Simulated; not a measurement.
# FeB2 (P6/mmm): energies of spin spirals, part 2 of 2

Aim: the energy of flat spin spirals in FeB2 (P6/mmm) at several wave vectors, without spin–orbit coupling.

DFT PBE, scalar-relativistic, plane waves, PAW. The steps go on from the part before.

## Step 6: Flat spin spiral, q = 0.5 M

Input file input.yaml:

```yaml
crystal:
  lattice:
    - [3.0450015936, 0.0, 0.0]
    - [-1.5225007968, 2.6370487346, 0.0]
    - [0.0, 0.0, 3.0350004466]
  atoms:
    - { symbol: Fe, position: [0.0, 0.0, 0.0], spin: 2.36, spin_axis: [1.0, 0.0, 0.0] }
    - { symbol: B, position: [0.3333333333, 0.6666666667, 0.5] }
    - { symbol: B, position: [0.6666666667, 0.3333333333, 0.5] }
basis:
  ecutwfc: 420
  ecutrho_ratio: 4
kpoints:
  mp_grid: { grid: [12, 12, 12] }
hamiltonian:
  xc: pbe
scf:
  occupations: { method: gaussian, width: 0.05 }
output:
  forces: true
  stress: false
  eigenvalues: true
  populations: true
magnetization:
  noncollinear: true
  spin_orbit: false
  spin_spiral: { q: [0.25, 0.0, 0.0] }
```

Started as:

```console
$ dft run input.yaml --threads 4 --pin off --max-ram 9216MiB --backend cpu --events-out ev --progress --plain --runs-dir out
```

The log of the run (excerpt; [...] marks lines left out):

```text
Warning: RAYON_NUM_THREADS=4 ignored (pool sized by the plan → 4); use --threads N
[...]
Pseudopotentials: kind: paw
Pseudopotential: Fe, paw, valence charge 16, recommended cutoff 420 eV (normal), Fe.paw
Pseudopotential: B, paw, valence charge 3, recommended cutoff 420 eV (normal), B.paw
Functional definition: PBE
[...]
Crystal: 3 atoms, lattice volume = 24.370 Å³
Basis set: ecut = 420 eV, 467 PW (Γ), exchange–correlation on 48×48×48 points (8 copies of the dense FFT grid, shifted against one another)
Bands: 30, of which v1, the nominal top of the filled ones, is band 22 counted from 1 (21 counted from 0)
Symmetry: 4 space group operations
k-points: 301 of 1728
Spin spiral: q = (0.25, 0, 0) of the reciprocal vectors; moments are told in the frame that turns with it, a site's in that at the site
[...]
Starting moments: Σ|m| = 2.36 μB on 1 of 3 sites
[...]
SCF converged after 16 iterations
Magnetization: |M| = 1.9109 μB,  M = (+1.9109, +0.0000, +0.0000) μB
Absolute magnetization: 2.0821 μB (∫|m|, with the PAW one-centre terms)
  site 0: m = (+1.8682, +0.0000, +0.0000) μB, |m| = 1.8682 μB  (R = 0.96 Å)
  site 1: m = (+0.0205, -0.0014, +0.0000) μB, |m| = 0.0206 μB  (R = 0.73 Å)
  site 2: m = (+0.0205, +0.0014, +0.0000) μB, |m| = 0.0206 μB  (R = 0.73 Å)
Free energy (F): -4792.283148 eV
[...]
E sigma→0 (E₀):  -4792.281435 eV
Entropy (-TS):   -0.003425 eV (-1.142 meV/atom)
Fermi energy:    15.346199 eV
[...]
--- Forces (eV/Å), atoms counted from 1 ---
  atom   1  Fe    -0.00000000    -0.00000000     0.00000000
  atom   2  B     -0.07880658    -0.04549900     0.00000000
  atom   3  B      0.07880659     0.04549900     0.00000000
[...]
--- Band table (eV; the first three rows and the last of 301) ---
[...]
--- Löwdin populations: 3 sites ---
  site symbol       q [e]
     0     Fe     15.1133
     1      B      3.4104
     2      B      3.4104
  spilling = 0.002997 (of n_electrons = 22.000000)
```

It took 37 s on 4 threads of Arm Neoverse V2, shared host; peak memory 0.7 GiB.

In short: metallic, moments in the atoms' spheres Fe 1.87 μB.

## Step 7: Flat spin spiral, q = 0.5 K

input.yaml, as its differences from that of step 6:

```diff
@@ -26,2 +26,2 @@
   spin_orbit: false
-  spin_spiral: { q: [0.25, 0.0, 0.0] }
+  spin_spiral: { q: [0.16666667, 0.16666667, 0.0] }
```

Started as:

```console
$ dft run input.yaml --threads 4 --pin off --max-ram 9216MiB --backend cpu --events-out ev --progress --plain --runs-dir out
```

The log of the run (excerpt; [...] marks lines left out):

```text
Warning: RAYON_NUM_THREADS=4 ignored (pool sized by the plan → 4); use --threads N
[...]
[... 4 set-up lines as earlier in the session ...]
[...]
Crystal: 3 atoms, lattice volume = 24.370 Å³
Basis set: ecut = 420 eV, 467 PW (Γ), exchange–correlation on 48×48×48 points (8 copies of the dense FFT grid, shifted against one another)
Bands: 30, of which v1, the nominal top of the filled ones, is band 22 counted from 1 (21 counted from 0)
[... 1 set-up line as earlier in the session ...]
k-points: 301 of 1728
Spin spiral: q = (0.16666667, 0.16666667, 0) of the reciprocal vectors; moments are told in the frame that turns with it, a site's in that at the site
[...]
Starting moments: Σ|m| = 2.36 μB on 1 of 3 sites
[...]
Magnetization: |M| = 1.7092 μB,  M = (+1.7092, -0.0000, +0.0000) μB
Absolute magnetization: 1.8915 μB (∫|m|, with the PAW one-centre terms)
  site 0: m = (+1.7032, -0.0000, +0.0000) μB, |m| = 1.7032 μB  (R = 0.96 Å)
  site 1: m = (+0.0119, -0.0000, +0.0000) μB, |m| = 0.0119 μB  (R = 0.73 Å)
  site 2: m = (+0.0119, -0.0000, +0.0000) μB, |m| = 0.0119 μB  (R = 0.73 Å)
Free energy (F): -4792.271730 eV
[...]
E sigma→0 (E₀):  -4792.269913 eV
Entropy (-TS):   -0.003634 eV (-1.211 meV/atom)
Fermi energy:    15.336614 eV
[...]
--- Forces (eV/Å), atoms counted from 1 ---
  atom   1  Fe     0.00000000     0.00000000     0.00000000
  atom   2  B     -0.05047206     0.02914006     0.00000000
  atom   3  B      0.05047206    -0.02914006     0.00000000
[...]
--- Band table (eV; the first three rows and the last of 301) ---
[...]
--- Löwdin populations: 3 sites ---
  site symbol       q [e]
     0     Fe     15.1316
     1      B      3.4011
     2      B      3.4011
  spilling = 0.003008 (of n_electrons = 22.000000)
```

Run time: 48 s. Hardware: 4 threads of Arm Neoverse V2, shared host; peak memory 0.7 GiB.

Result: a metal on this mesh, moments in the atoms' spheres Fe 1.70 μB.

## Step 8: Flat spin spiral, q = 0.5 A

input.yaml, as its differences from that of step 7:

```diff
@@ -26,2 +26,2 @@
   spin_orbit: false
-  spin_spiral: { q: [0.16666667, 0.16666667, 0.0] }
+  spin_spiral: { q: [0.0, 0.0, 0.25] }
```

Started as:

```console
$ dft run input.yaml --threads 4 --pin off --max-ram 9216MiB --backend cpu --events-out ev --progress --plain --runs-dir out
```

The log of the run (excerpt; [...] marks lines left out):

```text
Warning: RAYON_NUM_THREADS=4 ignored (pool sized by the plan → 4); use --threads N
[...]
[... 4 set-up lines as earlier in the session ...]
[...]
Crystal: 3 atoms, lattice volume = 24.370 Å³
Basis set: ecut = 420 eV, 467 PW (Γ), exchange–correlation on 48×48×48 points (8 copies of the dense FFT grid, shifted against one another)
Bands: 30, of which v1, the nominal top of the filled ones, is band 22 counted from 1 (21 counted from 0)
[... 1 set-up line as earlier in the session ...]
k-points: 133 of 1728
Spin spiral: q = (0, 0, 0.25) of the reciprocal vectors; moments are told in the frame that turns with it, a site's in that at the site
[...]
Starting moments: Σ|m| = 2.36 μB on 1 of 3 sites
[...]
SCF converged after 15 iterations
Magnetization: |M| = 2.0710 μB,  M = (+2.0710, +0.0000, +0.0000) μB
Absolute magnetization: 2.2766 μB (∫|m|, with the PAW one-centre terms)
  site 0: m = (+1.9988, +0.0000, +0.0000) μB, |m| = 1.9988 μB  (R = 0.96 Å)
  site 1: m = (+0.0363, +0.0000, +0.0000) μB, |m| = 0.0363 μB  (R = 0.73 Å)
  site 2: m = (+0.0363, +0.0000, +0.0000) μB, |m| = 0.0363 μB  (R = 0.73 Å)
Free energy (F): -4792.316490 eV
[...]
E sigma→0 (E₀):  -4792.315244 eV
Entropy (-TS):   -0.002492 eV (-0.831 meV/atom)
Fermi energy:    15.398211 eV
[...]
--- Forces (eV/Å), atoms counted from 1 ---
  atom   1  Fe     0.00000000     0.00000000     0.00000001
  atom   2  B      0.00000000    -0.00000000    -0.00000003
  atom   3  B      0.00000000     0.00000000    -0.00000003
[...]
--- Band table (eV; the first three rows and the last of 133) ---
[...]
--- Löwdin populations: 3 sites ---
  site symbol       q [e]
     0     Fe     15.0990
     1      B      3.4174
     2      B      3.4174
  spilling = 0.003007 (of n_electrons = 22.000000)
```

Wall time 14 s (4 threads of Arm Neoverse V2, shared host); peak memory 0.51 GiB.

This gives: metallic, moments in the atoms' spheres Fe 2.00 μB.

## Step 9: Flat spin spiral, q = 0.25 M

input.yaml, as its differences from that of step 8:

```diff
@@ -26,2 +26,2 @@
   spin_orbit: false
-  spin_spiral: { q: [0.0, 0.0, 0.25] }
+  spin_spiral: { q: [0.125, 0.0, 0.0] }
```

Started as:

```console
$ dft run input.yaml --threads 4 --pin off --max-ram 9216MiB --backend cpu --events-out ev --progress --plain --runs-dir out
```

The log of the run (excerpt; [...] marks lines left out):

```text
Warning: RAYON_NUM_THREADS=4 ignored (pool sized by the plan → 4); use --threads N
[...]
[... 4 set-up lines as earlier in the session ...]
[...]
Crystal: 3 atoms, lattice volume = 24.370 Å³
Basis set: ecut = 420 eV, 467 PW (Γ), exchange–correlation on 48×48×48 points (8 copies of the dense FFT grid, shifted against one another)
Bands: 30, of which v1, the nominal top of the filled ones, is band 22 counted from 1 (21 counted from 0)
[... 1 set-up line as earlier in the session ...]
k-points: 301 of 1728
Spin spiral: q = (0.125, 0, 0) of the reciprocal vectors; moments are told in the frame that turns with it, a site's in that at the site
[...]
Starting moments: Σ|m| = 2.36 μB on 1 of 3 sites
[...]
SCF converged after 14 iterations
Magnetization: |M| = 2.2355 μB,  M = (+2.2355, -0.0000, +0.0000) μB
Absolute magnetization: 2.3690 μB (∫|m|, with the PAW one-centre terms)
  site 0: m = (+2.0926, -0.0000, +0.0000) μB, |m| = 2.0926 μB  (R = 0.96 Å)
  site 1: m = (+0.0442, -0.0004, +0.0000) μB, |m| = 0.0442 μB  (R = 0.73 Å)
  site 2: m = (+0.0442, +0.0004, +0.0000) μB, |m| = 0.0442 μB  (R = 0.73 Å)
Free energy (F): -4792.325025 eV
[...]
E sigma→0 (E₀):  -4792.323852 eV
Entropy (-TS):   -0.002345 eV (-0.782 meV/atom)
Fermi energy:    15.365762 eV
[...]
--- Forces (eV/Å), atoms counted from 1 ---
  atom   1  Fe    -0.00000004    -0.00000002     0.00000000
  atom   2  B     -0.04115164    -0.02375891     0.00000000
  atom   3  B      0.04115169     0.02375894     0.00000000
[...]
--- Band table (eV; the first three rows and the last of 301) ---
[...]
--- Löwdin populations: 3 sites ---
  site symbol       q [e]
     0     Fe     15.0850
     1      B      3.4246
     2      B      3.4246
  spilling = 0.002991 (of n_electrons = 22.000000)
```

It took 26 s on 4 threads of Arm Neoverse V2, shared host; peak memory 0.69 GiB.

Result: metallic, moments in the atoms' spheres Fe 2.09 μB.

## Step 10: Flat spin spiral, q = 0.75 M

input.yaml, as its differences from that of step 9:

```diff
@@ -26,2 +26,2 @@
   spin_orbit: false
-  spin_spiral: { q: [0.125, 0.0, 0.0] }
+  spin_spiral: { q: [0.375, 0.0, 0.0] }
```

Started as:

```console
$ dft run input.yaml --threads 4 --pin off --max-ram 9216MiB --backend cpu --events-out ev --progress --plain --runs-dir out
```

The log of the run (excerpt; [...] marks lines left out):

```text
Warning: RAYON_NUM_THREADS=4 ignored (pool sized by the plan → 4); use --threads N
[...]
[... 4 set-up lines as earlier in the session ...]
[...]
Crystal: 3 atoms, lattice volume = 24.370 Å³
Basis set: ecut = 420 eV, 467 PW (Γ), exchange–correlation on 48×48×48 points (8 copies of the dense FFT grid, shifted against one another)
Bands: 30, of which v1, the nominal top of the filled ones, is band 22 counted from 1 (21 counted from 0)
[... 1 set-up line as earlier in the session ...]
k-points: 301 of 1728
Spin spiral: q = (0.375, 0, 0) of the reciprocal vectors; moments are told in the frame that turns with it, a site's in that at the site
[...]
Starting moments: Σ|m| = 2.36 μB on 1 of 3 sites
[...]
SCF converged after 21 iterations
Magnetization: |M| = 1.4377 μB,  M = (+1.4377, +0.0000, +0.0000) μB
Absolute magnetization: 1.6266 μB (∫|m|, with the PAW one-centre terms)
  site 0: m = (+1.4745, +0.0000, +0.0000) μB, |m| = 1.4745 μB  (R = 0.96 Å)
  site 1: m = (+0.0032, -0.0049, +0.0000) μB, |m| = 0.0059 μB  (R = 0.73 Å)
  site 2: m = (+0.0032, +0.0049, +0.0000) μB, |m| = 0.0059 μB  (R = 0.73 Å)
Free energy (F): -4792.266640 eV
[...]
E sigma→0 (E₀):  -4792.264922 eV
Entropy (-TS):   -0.003436 eV (-1.145 meV/atom)
Fermi energy:    15.274145 eV
[...]
--- Forces (eV/Å), atoms counted from 1 ---
  atom   1  Fe     0.00000000     0.00000000     0.00000000
  atom   2  B     -0.03143992    -0.01815184     0.00000000
  atom   3  B      0.03143991     0.01815184     0.00000000
[...]
--- Band table (eV; the first three rows and the last of 301) ---
[...]
--- Löwdin populations: 3 sites ---
  site symbol       q [e]
     0     Fe     15.1564
     1      B      3.3887
     2      B      3.3887
  spilling = 0.003010 (of n_electrons = 22.000000)
```

Run time: 42 s. Hardware: 4 threads of Arm Neoverse V2, shared host; peak memory 0.71 GiB.

In short: metallic, moments in the atoms' spheres Fe 1.47 μB.

## Step 11: All runs side by side

The summary covers parts 1 to 2.

Energies count from the first row and have the smearing extrapolated to zero.

| wave vector | energy (meV/cell) | largest spin moment (μB) | gap on the mesh (eV) | time |
| --- | --- | --- | --- | --- |
| Γ | 0.0 | 2.14 | under the smearing | 12 s |
| M | 81.7 | 1.31 | under the smearing | 45 s |
| K | 100.5 | 1.23 | under the smearing | 51 s |
| A | 24.5 | 1.66 | under the smearing | 18 s |
| 0.5 of the way to M | 60.2 | 1.87 | under the smearing | 37 s |
| 0.5 of the way to K | 71.8 | 1.70 | under the smearing | 48 s |
| 0.5 of the way to A | 26.4 | 2.00 | under the smearing | 14 s |
| 0.25 of the way to M | 17.8 | 2.09 | under the smearing | 26 s |
| 0.75 of the way to M | 76.7 | 1.47 | under the smearing | 42 s |

The lowest is «Γ», 17.8 meV/cell under the next and 100.5 under the highest. The ferromagnet is stable against the spirals tried. The moment isn't rigid: it ranges from 1.23 to 2.14 μB, so a Heisenberg picture is rough. Each run may end in a state that isn't the lowest of its kind.
